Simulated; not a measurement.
# NbIr3: response to strain

NbIr3 is deformed so: zz strain of +2 %. What stress and forces result, by LAPW, PAW and all-electron datasets made for the crystal?

Program: an electronic-structure code. Level of theory: DFT LDA, scalar-relativistic. These are calculated values, not measurements.

**1. The structure to begin with**

The structure is cubic, space group Pm-3m (No. 221). Conventional cell: a = 3.890 Å, b = 3.890 Å, c = 3.890 Å, α = 90.00°, β = 90.00°, γ = 90.00°. Nb (site symmetry m-3m) is surrounded by 12 Ir at 2.75 Å. Ir (site symmetry 4/mmm) has 4 Nb at 2.75 Å and 8 Ir at 2.75 Å in its first shell of neighbours.

Structure file:

```
Nb Ir
1.0
     3.89000    0.00000    0.00000
     0.00000    3.89000    0.00000
     0.00000    0.00000    3.89000
Nb Ir
1 3
Direct
  0.00000 0.00000 0.00000
  0.00000 0.50000 0.50000
  0.50000 0.00000 0.50000
  0.50000 0.50000 0.00000
```

Atoms are numbered in the order of the input: Nb1, Ir2, Ir3, Ir4.

**2. The deformed structure**

Space group Pm-3m before, P4/mmm after.

**3. LAPW, all electrons**

input.yaml

```yaml
crystal:
  lattice:
    - [3.89, 0.0, 0.0]
    - [0.0, 3.89, 0.0]
    - [0.0, 0.0, 3.9678]
  atoms:
    - { symbol: Nb, position: [0.0, 0.0, 0.0] }
    - { symbol: Ir, position: [0.0, 0.5, 0.5] }
    - { symbol: Ir, position: [0.5, 0.0, 0.5] }
    - { symbol: Ir, position: [0.5, 0.5, 0.0] }
kpoints:
  mp_grid: { grid: [9, 9, 9] }
  band_path:
    path:
      - [0.0, 0.0, 0.0]
      - [0.0, 0.5, 0.0]
      - [0.5, 0.5, 0.0]
      - [0.0, 0.0, 0.0]
      - [0.0, 0.0, 0.5]
      - [0.0, 0.5, 0.5]
      - [0.5, 0.5, 0.5]
      - [0.0, 0.0, 0.5]
      - [0.0, 0.5, 0.0]
    npoints: 5
scf:
  occupations: { method: fermi_dirac, width: 0.03 }
hamiltonian:
  xc: lda
  pseudopotentials: { kind: all_electron, lapw: { basis_error: 0.001 } }
output:
  forces: true
  stress: true
  eigenvalues: true
```

Launch:

```bash
$ dft run input.yaml --threads 1 --pin off --max-ram 4096MiB --backend cpu --events-out ev --progress --plain --runs-dir out
```

Output:

```text
LAPW: plane waves up to 8.479 Å⁻¹, error target 1.0e-3 eV per atom; small_component_spin mean_spin; Nb in spheres of 1.375 Å, 29 of its electrons in bands, Dirac shells []; Ir in spheres of 1.375 Å, 41 of its electrons in bands, Dirac shells []
Engine: dft
Pseudopotentials: kind: all_electron
Pseudopotential: Nb, LAPW, valence charge 29, Koelling and Harmon's equation, gaussian nucleus
Pseudopotential: Ir, LAPW, valence charge 41, Koelling and Harmon's equation, gaussian nucleus
Functional definition: SPW92
  exchange = slater_x
  correlation = pw_c
Crystal: 4 atoms, lattice volume = 60.041 Å³
Basis set: ecut = 273.9305642338868 eV, 619 PW (Γ), exchange–correlation at level 2
Bands: 92, of which v1, the nominal top of the filled ones, is band 76 counted from 1 (75 counted from 0)
Symmetry: 16 space group operations
Space group: P4/mmm (ITA 123), of the structure as read, at distance tolerance 3.9e-5 Å
k-points: 75 of 729
Non-local potential: Nb, projectors of the file, none
Non-local potential: Ir, projectors of the file, none
Initial density: superposition of atomic densities (chi_scale 0.1, normalization cell, long waves kept (reshape's long-wave potential 0.00 eV rms))
Initial wavefunctions: plane waves of lowest kinetic energy (no species holds an atomic orbital)
Functional: x = slater, c = lda
iter 1 solved again at ethr=3.30e-3 eV; its pass at ethr=1.00e-1 eV (dr2=5.01e0 eV) is discarded
SCF iter   1: F=—  HF=-1558103.518923 eV  |F-HF|=—  |Δ(HF+E_count)|=         —  Δρ=6.36e-2  dr2=5.01e0  ethr=3.30e-3  ⟨swp⟩=2.0  Hψ=41899  notcnv=0
preconditioner: auto → Kerker (q_TF=auto, 3.185 Å⁻¹)  [metal: Δε(μ)=0.021 eV  Ē_g=15.834 eV  σ=0.030 eV  W_gap=0.18  n_scr=28 (ndim 8)  ℏωp=29.5 eV  f_vac=0.000  D(μ)=1.81/eV (n_scr^D=18)]
iter 2 solved again at ethr=7.03e-5 eV; its pass at ethr=3.30e-3 eV (dr2=1.07e-1 eV) is discarded
SCF iter   2: F=—  HF=-1558101.503643 eV  |F-HF|=—  |Δ(HF+E_count)|=    2.02e0  Δρ=1.64e-2  dr2=1.07e-1  ethr=7.03e-5  ⟨swp⟩=2.3  Hψ=32961  notcnv=0
SCF iter   3: F=—  HF=-1558101.427476 eV  |F-HF|=—  |Δ(HF+E_count)|=   7.62e-2  Δρ=2.32e-2  dr2=7.12e-1  ethr=7.03e-5  ⟨swp⟩=2.0  Hψ=21411  notcnv=0
SCF iter   4: F=—  HF=-1558101.323425 eV  |F-HF|=—  |Δ(HF+E_count)|=         —  Δρ=1.27e-2  dr2=1.98e-1  ethr=7.03e-5  ⟨swp⟩=2.0  Hψ=20227  notcnv=0
the basis was enlarged: its passes take 1.4 MiB over the memory plan, 1 of 1 planned eigensolver slots
SCF iter   5: F=—  HF=-1558101.298176 eV  |F-HF|=—  |Δ(HF+E_count)|=   2.52e-2  Δρ=4.48e-3  dr2=2.34e-2  ethr=7.03e-5  ⟨swp⟩=2.0  Hψ=19069  notcnv=0
SCF iter   6: F=—  HF=-1558101.294169 eV  |F-HF|=—  |Δ(HF+E_count)|=   4.01e-3  Δρ=2.10e-3  dr2=6.04e-3  ethr=1.54e-5  ⟨swp⟩=2.0  Hψ=20173  notcnv=0
SCF iter   7: F=—  HF=-1558101.294043 eV  |F-HF|=—  |Δ(HF+E_count)|=   1.26e-4  Δρ=1.51e-3  dr2=3.03e-3  ethr=3.97e-6  ⟨swp⟩=2.0  Hψ=20158  notcnv=0
SCF iter   8: F=—  HF=-1558101.293376 eV  |F-HF|=—  |Δ(HF+E_count)|=   6.67e-4  Δρ=6.66e-4  dr2=3.44e-4  ethr=2.00e-6  ⟨swp⟩=2.0  Hψ=19695  notcnv=0
SCF iter   9: F=—  HF=-1558101.293346 eV  |F-HF|=—  |Δ(HF+E_count)|=   2.97e-5  Δρ=2.25e-4  dr2=3.54e-5  ethr=2.26e-7  ⟨swp⟩=2.0  Hψ=20213  notcnv=0
SCF iter  10: F=—  HF=-1558101.293342 eV  |F-HF|=—  |Δ(HF+E_count)|=   3.91e-6  Δρ=5.13e-5  dr2=2.06e-6  ethr=2.33e-8  ⟨swp⟩=2.0  Hψ=20214  notcnv=0
SCF iter  11: F=—  HF=-1558101.293342 eV  |F-HF|=—  |Δ(HF+E_count)|=   5.24e-7  Δρ=2.70e-5  dr2=6.92e-7  ethr=1.36e-9  ⟨swp⟩=2.2  Hψ=20230  notcnv=0
SCF iter  12: F=—  HF=-1558101.293342 eV  |F-HF|=—  |Δ(HF+E_count)|=   7.66e-8  Δρ=2.37e-5  dr2=9.15e-7  ethr=4.55e-10  ⟨swp⟩=2.0  Hψ=20213  notcnv=0
SCF iter  13: F=-1558101.293341 eV  HF=-1558101.293341 eV  |F-HF|=6.31e-8  |Δ(HF+E_count)|=   2.54e-7  Δρ=6.70e-6  dr2=4.80e-8  ethr=4.55e-10  ⟨swp⟩=2.0  Hψ=20213  notcnv=0
SCF 1 converged in 13 iterations: F = -1558101.293341 eV  dr2 = 4.80e-8
NSCF: frozen V_eff on 41 k-points
SCF converged after 13 iterations
Free energy (F): -1558101.293341 eV
Harris-Foulkes:  -1558101.293341 eV  (|F-HF|=6.31e-8)
Internal energy: -1558101.289276 eV  (E = F + TS)
E sigma→0 (E₀):  -1558101.291309 eV
Entropy (-TS):   -0.004065 eV (-1.016 meV/atom)
Fermi energy:    28.181604 eV
--- Per-component energies (eV) ---
  E_band       = -12491.561865
  E_kinetic    = 1752491.457589
  E_xc         = -30732.196802
  E_electrostatic = -3279860.550064  (all electrons and nuclei)
  E_smearing   = -0.004065  (= −TS)
  E_closure    = 0.000000  (closes the sum)
  E_atoms      = -1558055.497708  (free atoms, spherical and without spin; not in F)
  Σ components = -1558101.293341   (vs F -1558101.293341, Δ=0.00e0)
  Basis errors (estimates in eV, not in F): energy 1.9e-4 per atom: plane waves 1.6e-4 (8.0e-5 summed), levels above the bands 1.7e-196, relativity 1.2e-8, radial functions 3.4e-5, core shells 3.9e-7; eigenvalues (radial functions only) 3.0e-6; not estimated: angular momenta, meshes, grids; target (lapw.basis_error) 1.0e-3; muffin-tin radii Nb 1.375 Å, Ir 1.375 Å
--- Forces (eV/Å), atoms counted from 1 ---
  atom   1  Nb    -0.00000000     0.00000000     0.00000000
  atom   2  Ir     0.00000000    -0.00000000     0.00000000
  atom   3  Ir    -0.00000000     0.00000000     0.00000000
  atom   4  Ir    -0.00000000     0.00000000     0.00000000
  max |Σ_I F_I| component: 9.86e-31 eV/Å
--- Stress (GPa, compression-positive) ---
      -11.690010       0.000000       0.000000
        0.000000     -11.690010       0.000000
        0.000000       0.000000     -17.661485
  P = ⅓ Tr σ = -13.6805 GPa (-136.805 kbar)
--- Band table (eV; the first three rows and the last of 75) ---
  k-point 0: bands = ["-315.1103", "-315.1103", "-315.1099", "-256.5262", "-256.5262", "-256.5173", "-256.4993", "-256.4885", "-256.4885", "-256.4871", "-256.4871", "-256.4797", "-256.4797", "-256.4598", "-256.4598", "-256.4544", "-256.4141", "-256.4141", "-165.3766", "-165.3753", "-165.3636", "-165.3636", "-165.3629", "-64.2320", "-64.1825", "-64.1604", "-28.6818", "-28.6691", "-28.6449", "-28.6449", "-28.6403", "-28.6403", "-28.6318", "-28.6288", "-28.6282", "-28.6282", "-28.6048", "-28.6031", "-28.6019", "-28.6015", "-28.6015", "-28.5894", "-28.5884", "-28.5884", "-28.5882", "-28.5638", "-28.5638", "-27.1216", "-21.2327", "-21.2229", "-21.2229", "-20.9733", "-20.9733", "-20.9541", "-20.8032", "-20.7772", "-20.7772", "-3.2259", "-3.2259", "-3.2255", "18.4794", "21.2703", "21.2788", "21.5174", "21.8995", "21.8995", "21.9189", "25.1488", "25.3947", "25.3947", "27.6114", "27.9195", "29.1765", "29.7038", "29.7038", "29.9200", "30.4111", "30.8036", "30.8036", "31.0930", "31.1710", "32.1950", "32.1950", "32.3825", "38.5836", "38.8024", "38.8544", "39.1188", "39.1188", "40.6423", "41.0206", "41.0206"]
  k-point 1: bands = ["-315.1103", "-315.1103", "-315.1099", "-256.5262", "-256.5262", "-256.5173", "-256.4993", "-256.4885", "-256.4885", "-256.4871", "-256.4871", "-256.4797", "-256.4797", "-256.4598", "-256.4598", "-256.4544", "-256.4141", "-256.4141", "-165.3766", "-165.3753", "-165.3636", "-165.3636", "-165.3629", "-64.2308", "-64.1838", "-64.1604", "-28.6818", "-28.6691", "-28.6448", "-28.6448", "-28.6403", "-28.6403", "-28.6318", "-28.6288", "-28.6282", "-28.6282", "-28.6047", "-28.6031", "-28.6019", "-28.6015", "-28.6015", "-28.5894", "-28.5884", "-28.5884", "-28.5882", "-28.5638", "-28.5638", "-27.1221", "-21.2198", "-21.2155", "-21.2155", "-20.9769", "-20.9769", "-20.9546", "-20.8162", "-20.7811", "-20.7811", "-3.2342", "-3.2278", "-3.2278", "18.6526", "21.3643", "21.4185", "21.6277", "21.9898", "22.0237", "22.0237", "25.0239", "25.4846", "25.4846", "27.4475", "27.9455", "28.7877", "28.7877", "28.9797", "29.5836", "29.9205", "30.8386", "30.8386", "31.0299", "31.0333", "32.3732", "32.8234", "32.8234", "37.5588", "39.1571", "39.3098", "39.3098", "40.2440", "40.5030", "41.2488", "41.2488"]
  k-point 2: bands = ["-315.1103", "-315.1103", "-315.1099", "-256.5262", "-256.5262", "-256.5173", "-256.4993", "-256.4885", "-256.4885", "-256.4871", "-256.4871", "-256.4797", "-256.4797", "-256.4598", "-256.4598", "-256.4544", "-256.4141", "-256.4141", "-165.3766", "-165.3753", "-165.3636", "-165.3636", "-165.3629", "-64.2274", "-64.1872", "-64.1604", "-28.6817", "-28.6691", "-28.6448", "-28.6448", "-28.6403", "-28.6403", "-28.6318", "-28.6288", "-28.6283", "-28.6283", "-28.6046", "-28.6033", "-28.6019", "-28.6015", "-28.6015", "-28.5895", "-28.5884", "-28.5884", "-28.5882", "-28.5638", "-28.5638", "-27.1232", "-21.1950", "-21.1950", "-21.1825", "-20.9881", "-20.9881", "-20.9561", "-20.8535", "-20.7910", "-20.7910", "-3.2562", "-3.2323", "-3.2323", "19.1529", "21.5941", "21.8160", "21.9435", "22.1968", "22.3919", "22.3919", "24.6838", "25.7320", "25.7320", "26.9923", "27.4510", "27.4510", "27.9631", "28.0757", "28.4434", "29.9218", "30.1916", "30.1916", "30.5086", "30.7116", "32.3520", "34.2394", "34.2394", "36.6818", "39.4327", "39.4357", "39.4357", "41.1320", "41.4204", "42.1463", "42.1463"]
  k-point 74: bands = ["-315.1103", "-315.1103", "-315.1099", "-256.5262", "-256.5262", "-256.5173", "-256.4993", "-256.4885", "-256.4885", "-256.4871", "-256.4871", "-256.4797", "-256.4797", "-256.4598", "-256.4598", "-256.4544", "-256.4141", "-256.4141", "-165.3766", "-165.3753", "-165.3636", "-165.3636", "-165.3629", "-64.2175", "-64.1790", "-64.1779", "-28.6819", "-28.6691", "-28.6471", "-28.6416", "-28.6404", "-28.6404", "-28.6304", "-28.6303", "-28.6286", "-28.6286", "-28.6041", "-28.6028", "-28.6028", "-28.6024", "-28.6006", "-28.5916", "-28.5886", "-28.5886", "-28.5854", "-28.5651", "-28.5624", "-27.1175", "-21.3394", "-21.1923", "-21.1922", "-21.1843", "-20.8389", "-20.8343", "-20.8261", "-20.7929", "-20.7757", "-3.2593", "-3.2563", "-3.2489", "21.0627", "21.1506", "21.1523", "21.9964", "24.5751", "24.6380", "24.8246", "25.1245", "25.3165", "25.4240", "25.6186", "25.9082", "27.3303", "27.8057", "27.8332", "28.2200", "29.2335", "29.6338", "29.6871", "30.8167", "30.8689", "31.2712", "31.4253", "31.5589", "36.1206", "36.1923", "36.5805", "39.2530", "41.4094", "41.4198", "41.4768", "41.6589"]
```

It took 3.8 min on 1 thread of Arm Neoverse V2, shared host; peak memory 1.1 GiB.

Result: pressure -13.68 GPa; no gap.

(Continued in part 2 of 2.)
